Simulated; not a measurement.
# C₅H₁₃N₃SiTi: one molecule under many settings, part 2 of 2

Gaussian basis; the settings change from run to run. The steps go on from the part before.

### 7 revPBE/aug-pcseg-2

This run has D3(BJ) dispersion, high accuracy.

in.yaml

```yaml
crystal:
  periodic: [false, false, false]
  atoms:
    - {symbol: N, position_ang: [-0.270335, -2.122747, 0.849519]}
    - {symbol: Ti, position_ang: [0.645110, -0.610578, 0.149297]}
    - {symbol: N, position_ang: [2.426739, -0.909730, 0.740602]}
    - {symbol: N, position_ang: [0.660882, -1.024466, -1.709501]}
    - {symbol: C, position_ang: [1.023009, 1.722882, 0.691539]}
    - {symbol: C, position_ang: [0.284991, 1.149639, 1.747031]}
    - {symbol: C, position_ang: [-0.967796, 0.755393, 1.235992]}
    - {symbol: C, position_ang: [-1.013681, 1.057358, -0.145671]}
    - {symbol: Si, position_ang: [-2.372165, 0.670617, -1.346909]}
    - {symbol: C, position_ang: [0.237553, 1.656785, -0.468658]}
    - {symbol: H, position_ang: [-1.264846, -2.276539, 0.929366]}
    - {symbol: H, position_ang: [0.231593, -2.834493, 1.359855]}
    - {symbol: H, position_ang: [2.925823, -0.486171, 1.507843]}
    - {symbol: H, position_ang: [3.070052, -1.430633, 0.160947]}
    - {symbol: H, position_ang: [0.746167, -0.419912, -2.512034]}
    - {symbol: H, position_ang: [0.447471, -1.965615, -2.006849]}
    - {symbol: H, position_ang: [2.034224, 2.095573, 0.751247]}
    - {symbol: H, position_ang: [0.625437, 1.011535, 2.763126]}
    - {symbol: H, position_ang: [-1.744623, 0.263537, 1.802040]}
    - {symbol: H, position_ang: [-3.517136, 1.607331, -1.169788]}
    - {symbol: H, position_ang: [-2.886542, -0.709272, -1.141345]}
    - {symbol: H, position_ang: [-1.861690, 0.817561, -2.733835]}
    - {symbol: H, position_ang: [0.539762, 1.981955, -1.453812]}
basis:
  gaussian: {orbitals: aug-pcseg-2}
hamiltonian: {xc: {name: revPBE}, dispersion: d3bj}
accuracy: high
output: {forces: true}
```

Command:

```bash
dft run in.yaml --threads 4 --pin off --events-out ev --progress --plain --max-ram 66560MiB --backend cuda --devices 0, --max-vram 37GiB
```

What it wrote, shortened:

```text
Functional definition: revPBE
  name "revPBE"
  cite "Zhang & Yang, Phys. Rev. Lett. 80, 890 (1998) doi:10.1103/PhysRevLett.80.890"
  cite "Perdew, Burke & Ernzerhof, Phys. Rev. Lett. 77, 3865 (1996) doi:10.1103/PhysRevLett.77.3865"
[...]
11662 factors; integrals over basis functions are off by at most 5.6e-9 eV
[...]
mean field -40860.74087769 eV, -1501.6045308503 hartree, gradient 7.2e-8 eV, S^2 0.000000; 0 other end points of the search recorded, 2 dependent functions left out
[...]
reference -40860.74089105 eV, -1501.6045313411 hartree; 50, 50 occupied and 746, 746 virtual orbitals, 11662 factors
Total energy: -40862.54987293 eV, -1501.6710101990 hartree
Atom 0 at    -0.270335    -2.122747     0.849519 Å, force    -0.070993    -0.169683    -0.024334 eV/Å
Atom 1 at     0.645110    -0.610578     0.149297 Å, force    -0.160574     0.352210     0.084557 eV/Å
[...]
Atom 13 at     3.070052    -1.430633     0.160947 Å, force     0.261872    -0.172199    -0.190237 eV/Å
Atom 14 at     0.746167    -0.419912    -2.512034 Å, force     0.002398     0.213331    -0.308194 eV/Å
Atom 15 at     0.447471    -1.965615    -2.006849 Å, force    -0.088823    -0.319579    -0.142764 eV/Å
Atom 16 at     2.034224     2.095573     0.751247 Å, force     0.207943     0.076338     0.015886 eV/Å
Atom 17 at     0.625437     1.011535     2.763126 Å, force     0.075781    -0.034789     0.207739 eV/Å
Atom 18 at    -1.744623     0.263537     1.802040 Å, force    -0.160196    -0.096917     0.104626 eV/Å
Atom 19 at    -3.517136     1.607331    -1.169788 Å, force    -0.146821     0.111395     0.018571 eV/Å
Atom 20 at    -2.886542    -0.709272    -1.141345 Å, force    -0.061303    -0.160462     0.019569 eV/Å
Atom 21 at    -1.861690     0.817561    -2.733835 Å, force     0.054717     0.010288    -0.159498 eV/Å
Atom 22 at     0.539762     1.981955    -1.453812 Å, force     0.053325     0.055860    -0.197821 eV/Å
Dipole moment:     0.228640    -0.076178     0.116512 e Å
```

Run time: 78 s. Hardware: 1 × H100 (card shared with other runs) with 4 threads, shared host; peak host memory 3.3 GiB.

Largest force 0.521 eV/Å, dipole 1.29 D.

### 8 r2SCAN0/cc-pVTZ-DK

This run has unrestricted orbitals, D3(BJ) with three-body dispersion.

Edit in.yaml of step 7 so:

```diff
@@ -27,5 +27,5 @@
 basis:
-  gaussian: {orbitals: aug-pcseg-2}
-hamiltonian: {xc: {name: revPBE}, dispersion: d3bj}
-accuracy: high
+  gaussian: {orbitals: cc-pVTZ-DK}
+magnetization: {spin_polarized: true, initial_magnetization: 0}
+hamiltonian: {xc: {name: r2SCAN0}, dispersion: d3bjatm}
 output: {forces: true}
```

Launched as before.

What it wrote, shortened:

```text
Functional definition: r2SCAN0
  name "r2SCAN0"
  cite "Bursch, Neugebauer, Ehlert & Grimme, J. Chem. Phys. 156, 134105 (2022) doi:10.1063/5.0086040"
  cite "Furness, Kaplan, Ning, Perdew & Sun, J. Phys. Chem. Lett. 11, 8208 (2020) doi:10.1021/acs.jpclett.0c02405"
  cite "Furness, Kaplan, Ning, Perdew & Sun, J. Phys. Chem. Lett. 11, 9248 (2020) doi:10.1021/acs.jpclett.0c03077"
  parent r2scan
[...]
3045 factors; their error is unknown
[...]
mean field -40997.62663668 eV, -1506.6349897086 hartree, gradient 5.2e-5 eV, S^2 0.000000; 0 other end points of the search recorded, 0 dependent functions left out
[...]
reference -40997.62666332 eV, -1506.6349906875 hartree; 50, 50 occupied and 474, 474 virtual orbitals, 3045 factors
Total energy: -40997.90911104 eV, -1506.6453704497 hartree
Relativity: scalar
[...]
Atom 13 at     3.070052    -1.430633     0.160947 Å, force    -0.125383     0.114690     0.135430 eV/Å
Atom 14 at     0.746167    -0.419912    -2.512034 Å, force    -0.025535    -0.134656     0.160184 eV/Å
Atom 15 at     0.447471    -1.965615    -2.006849 Å, force     0.044677     0.204938     0.045566 eV/Å
Atom 16 at     2.034224     2.095573     0.751247 Å, force    -0.178436    -0.074325    -0.009363 eV/Å
Atom 17 at     0.625437     1.011535     2.763126 Å, force    -0.056775     0.021458    -0.179022 eV/Å
Atom 18 at    -1.744623     0.263537     1.802040 Å, force     0.136176     0.080231    -0.103825 eV/Å
Atom 19 at    -3.517136     1.607331    -1.169788 Å, force     0.068687    -0.055759    -0.009022 eV/Å
Atom 20 at    -2.886542    -0.709272    -1.141345 Å, force     0.035435     0.075555    -0.008695 eV/Å
Atom 21 at    -1.861690     0.817561    -2.733835 Å, force    -0.025420    -0.009396     0.086081 eV/Å
Atom 22 at     0.539762     1.981955    -1.453812 Å, force    -0.053041    -0.064594     0.168148 eV/Å
Dipole moment:     0.200126    -0.027870     0.122901 e Å
```

Run time: 25 s. Hardware: 1 × H100 (card shared with other runs) with 4 threads, shared host; peak host memory 1.6 GiB.

Largest force 0.217 eV/Å, dipole 1.14 D, ⟨S²⟩ 0.000.

### 9 revPBE/STO-3G

This run has multiplicity 3, D3(BJ) with three-body dispersion, the search for lower states set to light.

Edit in.yaml of step 8 so:

```diff
@@ -27,5 +27,6 @@
 basis:
-  gaussian: {orbitals: cc-pVTZ-DK}
-magnetization: {spin_polarized: true, initial_magnetization: 0}
-hamiltonian: {xc: {name: r2SCAN0}, dispersion: d3bjatm}
+  gaussian: {orbitals: STO-3G}
+magnetization: {spin_polarized: true, initial_magnetization: 2}
+hamiltonian: {xc: {name: revPBE}, dispersion: d3bjatm}
+scf: {lower_state_search: light}
 output: {forces: true}
```

Command:

```bash
dft run in.yaml --threads 4 --pin off --events-out ev --progress --plain --max-ram 66560MiB --backend cpu
```

What it wrote, shortened:

```text
Functional definition: revPBE
  name "revPBE"
  cite "Zhang & Yang, Phys. Rev. Lett. 80, 890 (1998) doi:10.1103/PhysRevLett.80.890"
  cite "Perdew, Burke & Ernzerhof, Phys. Rev. Lett. 77, 3865 (1996) doi:10.1103/PhysRevLett.77.3865"
[...]
1092 factors; integrals over basis functions are off by at most 1.4e-4 eV
[...]
mean field -40399.58622821 eV, -1484.6574100637 hartree, gradient 1.3e-6 eV, S^2 2.003040; 19 other end points of the search recorded, 0 dependent functions left out
[...]
reference -40399.58627413 eV, -1484.6574117511 hartree; 51, 49 occupied and 29, 31 virtual orbitals, 1092 factors
Total energy: -40401.39058703 eV, -1484.7237190273 hartree
Atom 0 at    -0.270335    -2.122747     0.849519 Å, force     0.491833     0.669664    -1.118936 eV/Å
Atom 1 at     0.645110    -0.610578     0.149297 Å, force    -1.110500     6.716052     2.531220 eV/Å
[...]
Atom 13 at     3.070052    -1.430633     0.160947 Å, force     1.937877    -1.620928    -0.774336 eV/Å
Atom 14 at     0.746167    -0.419912    -2.512034 Å, force     0.172356     1.323840    -2.124122 eV/Å
Atom 15 at     0.447471    -1.965615    -2.006849 Å, force    -0.604328    -2.361647    -1.277962 eV/Å
Atom 16 at     2.034224     2.095573     0.751247 Å, force     0.805515     0.359190     0.113151 eV/Å
Atom 17 at     0.625437     1.011535     2.763126 Å, force     0.262092    -0.006595     0.825192 eV/Å
Atom 18 at    -1.744623     0.263537     1.802040 Å, force    -0.639882    -0.263775     0.495731 eV/Å
Atom 19 at    -3.517136     1.607331    -1.169788 Å, force     0.306652    -0.434652    -0.196025 eV/Å
Atom 20 at    -2.886542    -0.709272    -1.141345 Å, force     0.127834     0.557702    -0.126866 eV/Å
Atom 21 at    -1.861690     0.817561    -2.733835 Å, force    -0.249307    -0.116821     0.576956 eV/Å
Atom 22 at     0.539762     1.981955    -1.453812 Å, force     0.176831     0.425234    -0.652458 eV/Å
Dipole moment:     0.459933    -0.830652    -0.106908 e Å
```

Wall time 89 s (4 threads, shared host).

Largest force 7.263 eV/Å, dipole 4.59 D, ⟨S²⟩ 2.003.

### 10 B3LYP/ANO-RCC-VTZP

Options: D3(BJ) with three-body dispersion, the search for lower states set to light.

Edit in.yaml of step 9 so:

```diff
@@ -27,6 +27,4 @@
 basis:
-  gaussian: {orbitals: STO-3G}
-magnetization: {spin_polarized: true, initial_magnetization: 2}
-hamiltonian: {xc: {name: revPBE}, dispersion: d3bjatm}
+  gaussian: {orbitals: ANO-RCC-VTZP}
+hamiltonian: {xc: {name: B3LYP}, dispersion: d3bjatm}
 scf: {lower_state_search: light}
-output: {forces: true}
```

Command:

```bash
dft run in.yaml --threads 4 --pin off --events-out ev --progress --plain --max-ram 66560MiB --backend cuda --devices 0, --max-vram 37GiB
```

What it wrote, shortened:

```text
Functional definition: B3LYP
  name "B3LYP"
  cite "Stephens, Devlin, Chabalowski & Frisch, J. Phys. Chem. 98, 11623 (1994) doi:10.1021/j100096a001"
  cite "Becke, Phys. Rev. A 38, 3098 (1988) doi:10.1103/PhysRevA.38.3098"
  cite "Lee, Yang & Parr, Phys. Rev. B 37, 785 (1988) doi:10.1103/PhysRevB.37.785"
  cite "Vosko, Wilk & Nusair, Can. J. Phys. 58, 1200 (1980) doi:10.1139/p80-159"
[...]
3446 factors; their error is unknown
[...]
mean field -41009.08898954 eV, -1507.0562234069 hartree, gradient 6.6e-5 eV, S^2 0.000000; 0 other end points of the search recorded, 0 dependent functions left out
reference -41009.08942300 eV, -1507.0562393359 hartree; 50, 50 occupied and 465, 465 virtual orbitals, 3446 factors
Total energy: -41010.47534310 eV, -1507.1071709604 hartree
Relativity: scalar
```

Wall time 36 s (1 × H100 (card shared with other runs) with 4 threads, shared host); peak host memory 1.6 GiB.

### 11 The runs in one table

```csv
level,charge,multiplicity,geometry,functions,energy (eV),time
MP2/cc-pVTZ,0,3,relaxed,524,-40809.911,63 s
rPW86-PBE/def2-SVP,0,1,relaxed,226,-40894.894,17 s
B3LYP5/aug-cc-pVDZ,0,3,relaxed,387,-40971.207,56 s
wB97X/def2-mTZVP,0,1,relaxed,246,-40862.262,27 s
B3LYP/6-31G,-1,2,relaxed,140,-40858.544,2.6 min
revPBE/aug-pcseg-2,0,1,relaxed,798,-40862.550,78 s
r2SCAN0/cc-pVTZ-DK,0,1,relaxed,524,-40997.909,25 s
revPBE/STO-3G,0,3,relaxed,80,-40401.391,89 s
B3LYP/ANO-RCC-VTZP,0,1,relaxed,515,-41010.475,36 s
```

### 12 Outcome

The summary covers parts 1 to 2.

```
                                         quantity                     value
                                             runs                         9
                                         quickest  rPW86-PBE/def2-SVP, 17 s
                                          slowest      B3LYP/6-31G, 2.6 min
spread of total energies, same state and geometry                  148.2 eV
                  dipole, same state and geometry            1.14 to 1.29 D
```

B3LYP/6-31G took 10 times as long as rPW86-PBE/def2-SVP. The jobs differ in tasks and options as well as level. Total energies at one charge and spin differ by 148 eV between levels, so only differences within one level mean anything. Some of these runs are scalar-relativistic and others not, which shifts the totals of all-electron atoms past neon by eV; core potentials, where a basis has them, take the core out of the total altogether. At the PBE0-D4/def2-TZVP geometry and in the same state, runs without warnings or point charges leave forces up to 0.52 eV/Å (revPBE/aug-pcseg-2).

Hardware used for the timed runs behind this: 4 threads (processor not recorded), plus one NVIDIA H100 GPU for 5 of the runs. Some GPUs were shared with other jobs. The program was a development build.
